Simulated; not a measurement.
# BaTiO3: substituted relatives

Aim: put other elements on the sites of BaTiO3 (Ti → Ru), relax each crystal within the symmetry of the start, and see how size, gap and stability follow.

Computed with an electronic-structure code (DFT r2SCAN, scalar-relativistic, plane waves, PAW, unless a step's input says otherwise).

## (1) Starting point

Symmetry: Amm2, No. 38, orthorhombic system. The conventional cell has a = 3.983 Å, b = 5.725 Å, c = 5.751 Å, α = 90.00°, β = 90.00°, γ = 90.00°. Ba (site symmetry mm2) is surrounded by 12 O at 2.79 to 2.96 Å. Ti (site symmetry mm2) is surrounded by 6 O at 1.87 to 2.19 Å. O (site symmetry m) is surrounded by 2 Ti at 1.87 to 2.19 Å. O (site symmetry mm2) has 2 Ti at 2.00 Å and 4 Ba at 2.79 to 2.96 Å as nearest neighbours.

Structure file:

```cif
data_structure
_symmetry_space_group_name_H-M 'Amm2'
_symmetry_Int_Tables_number 38
_cell_length_a 3.9833
_cell_length_b 5.7252
_cell_length_c 5.7507
_cell_angle_alpha 90.000
_cell_angle_beta 90.000
_cell_angle_gamma 90.000
_cell_volume 131.15
loop_
_atom_site_label
_atom_site_type_symbol
_atom_site_symmetry_multiplicity
_atom_site_Wyckoff_symbol
_atom_site_fract_x
_atom_site_fract_y
_atom_site_fract_z
_atom_site_occupancy
Ba1 Ba 2 a 0.00000 0.50000 0.50341 1
Ti1 Ti 2 b 0.50000 0.50000 0.01850 1
O1 O 4 e 0.50000 0.74354 0.23489 1
O2 O 2 a 0.00000 0.50000 0.98820 1
```

The structure comes from the Materials Project (structure only).

## (2) Probe: one point at the start

input.yaml

```yaml
crystal:
  lattice:
    - [3.98333387, 0.0, 0.0]
    - [0.0, 2.8625951084, 2.875339531]
    - [0.0, -2.8625951084, 2.875339531]
  atoms:
    - { symbol: Ba, position: [0.0, 0.00341385, 0.00341385] }
    - { symbol: Ti, position: [0.5, 0.51850382, 0.51850382], spin: 1.0 }
    - { symbol: O, position: [0.5, 0.97842567, 0.4913519] }
    - { symbol: O, position: [0.5, 0.4913519, 0.97842567] }
    - { symbol: O, position: [0.0, 0.48820476, 0.48820476] }
basis:
  ecutwfc: 500
kpoints:
  mp_grid: { grid: [4, 4, 4] }
hamiltonian:
  xc: r2scan
scf:
  occupations: { method: gaussian, width: 0.1 }
  lower_state_search: "off"
output:
  forces: true
  stress: true
  eigenvalues: true
  populations: true
magnetization:
  spin_polarized: true
```

Started as:

```sh
dft run input.yaml --threads 1 --pin off --max-ram 2560MiB --backend cpu --events-out ev --progress --plain --runs-dir out
```

The program printed (excerpt; [...] marks lines left out):

```text
Warning: RAYON_NUM_THREADS=1 ignored (pool sized by the plan → 1); use --threads N
[...]
Pseudopotentials: kind: paw
Pseudopotential: Ba, paw, valence charge 10, recommended cutoff 500 eV (meta_gga), Ba.paw
Pseudopotential: Ti, paw, valence charge 12, recommended cutoff 500 eV (meta_gga), Ti.paw
Pseudopotential: O, paw, valence charge 6, recommended cutoff 500 eV (meta_gga), O.paw
Functional definition: r2SCAN
[...]
Crystal: 5 atoms, lattice volume = 65.573 Å³
Basis set: ecut = 500 eV, 1695 PW (Γ), exchange–correlation on 120×120×120 points (64 copies of the dense FFT grid, shifted against one another)
Bands: 26, of which v1, the nominal top of the filled ones, is band 20 counted from 1 (19 counted from 0)
Symmetry: 4 space group operations
Space group: Amm2 (ITA 38), of the structure as read, at distance tolerance 4.0e-5 Å
[...]
WARN: the starting moments were not kept: the SCF closed with an absolute magnetisation of 2.0e-6 μB, where they sum to 1 μB in size (1 site). That is at most 0.1 of that sum. Measured as dr2_m measures the in/out step, that magnetisation stands 8.6e-13 eV from none, at or under the [...]
E sigma→0 (E₀):  -10183.826846 eV
Fermi energy:    10.958983 eV
[...]
--- Forces (eV/Å), atoms counted from 1 ---
  atom   1  Ba    -0.00000000     0.00000000     0.03504575
  atom   2  Ti    -0.00000000     0.00000000     0.24423115
  atom   3  O     -0.00000000    -0.08242486    -0.12376352
  atom   4  O     -0.00000000     0.08242486    -0.12376352
  atom   5  O     -0.00000000     0.00000000    -0.03179829
[...]
--- Stress (GPa, compression-positive) ---
       -1.862872       0.000000       0.000000
        0.000000      -1.846142      -0.000000
        0.000000      -0.000000      -1.726117
  P = ⅓ Tr σ = -1.8117 GPa (-18.117 kbar)
--- Band table (eV; the first three rows and the last of 42) ---
[... band rows left out ...]
[...]
--- Löwdin populations: 5 sites ---
  site symbol       q [e]    m [muB]
     0     Ba      8.2185     0.0000
     1     Ti     10.7048     0.0000
     2      O      6.9062    -0.0000
     3      O      6.9062    -0.0000
     4      O      6.9256     0.0000
  spilling = 0.008464 (of n_electrons = 40.000000)
```

Run time: 38 s. Hardware: 1 thread of Intel Xeon Platinum 8259CL at 2.50GHz (Skylake/Cascade Lake), shared host; peak memory 0.53 GiB.

Per atom:

```tsv
atom	Löwdin electrons
Ba1	8.22
Ti2	10.70
O3	6.91
O4	6.91
O5	6.93
```

The Löwdin counts miss 0.34 of the 40 electrons, which the atomic orbitals do not span, so they are no charges.

Read-out: pressure -1.8 GPa, largest force 0.24 eV/Å, gap on this mesh 2.56 eV. By this gap the next run takes a mesh of 6×6×6 and a smearing of 0.02 eV.

(Continued in part 2 of 4.)
